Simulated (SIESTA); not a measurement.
**NiSn: single point with PBE**

The system is NiSn.

```xyz
4
Lattice="4.0480 0.0000 0.0000 -2.0240 3.5057 0.0000 0.0000 0.0000 5.1230" Properties=species:S:1:pos:R:3 pbc="T T T"
Sn    2.0398    1.2113    3.8058
Sn    0.0016    2.3423    1.2616
Ni   -0.0818    0.0061    2.5885
Ni   -0.0011    0.0007   -0.0181
```

The cell isn't the ideal one: atoms moved at random, drawn with an rms of 0.05 Å.

```json
{"Program": "SIESTA 5.4.2", "Task": "single point", "Functional": "PBE", "Potentials or basis": "PseudoDojo 0.4 standard (PBE files)", "Basis": "DZP (energy shift 0.003 Ry; two zetas on semicore shells)", "Grid cutoff": "800 Ry", "Energy shift": "0.003 Ry", "k mesh": "8 × 8 × 5", "Occupations": "fermi-dirac, width 0.05 eV", "Spin": "collinear spin, ferromagnetic start", "Starting moments": "[0.0, 0.0, 1.0, 1.0] μB"}
```

| Property | Result |
| --- | --- |
| Pressure | -2.6 GPa |
| Largest force | 0.662 eV/Å |
| Band gap on the k mesh | none (metal or under the smearing width) |
| Net moment | 0.00 μB per cell |

Forces in eV/Å, atoms in the order of the input:
```
Sn  -0.339 -0.224  0.228
Sn  -0.205 -0.012  0.013
Ni   0.501  0.106 -0.420
Ni   0.044  0.129  0.182
```

Stress tensor (GPa, compression positive):
```
-3.02 -0.37 -0.10
-0.37 -2.04  0.10
-0.10  0.10 -2.69
```

Levels at points of the mesh, in eV from the Fermi level:
Spin up:
| k point | band 28 | band 29 | band 30 | band 31 | band 32 | band 33 | band 34 | band 35 | band 36 | band 37 |
| --- | --- | --- | --- | --- | --- | --- | --- | --- | --- | --- |
| (0.00, 0.00, 0.00) | -1.49 | -0.88 | -0.86 | 0.44 | 1.99 | 2.18 | 3.65 | 3.77 | 4.55 | 6.44 |
| (0.50, 0.00, 0.00) | -1.36 | -1.35 | -1.26 | -1.05 | -0.86 | -0.85 | 0.66 | 2.05 | 4.22 | 5.78 |
| (0.00, 0.50, 0.00) | -1.37 | -1.31 | -1.26 | -1.10 | -0.87 | -0.85 | 0.65 | 2.15 | 4.24 | 5.73 |
| (0.50, 0.50, 0.00) | -1.37 | -1.31 | -1.27 | -1.09 | -0.87 | -0.85 | 0.66 | 2.08 | 4.22 | 5.76 |
Spin down:
```
           k point  band 29  band 30  band 31  band 32  band 33  band 34  band 35  band 36
(0.00, 0.00, 0.00)    -0.88    -0.86     0.44     1.99     2.18     3.65     3.77     4.55
(0.50, 0.00, 0.00)    -1.35    -1.26    -1.05    -0.86    -0.85     0.66     2.05     4.22
(0.00, 0.50, 0.00)    -1.31    -1.26    -1.10    -0.87    -0.85     0.65     2.15     4.24
(0.50, 0.50, 0.00)    -1.31    -1.27    -1.09    -0.87    -0.85     0.66     2.08     4.22
```

Run time: 3.3 min on 1 thread of Intel(R) Xeon(R) 6975P-C (Granite Rapids), on a shared host, peak memory 0.52 GiB.

Caveat: short orbitals over semicore shells can move pressures by several GPa; the basis of atomic orbitals isn't converged, which shifts pressures, moduli and gaps.
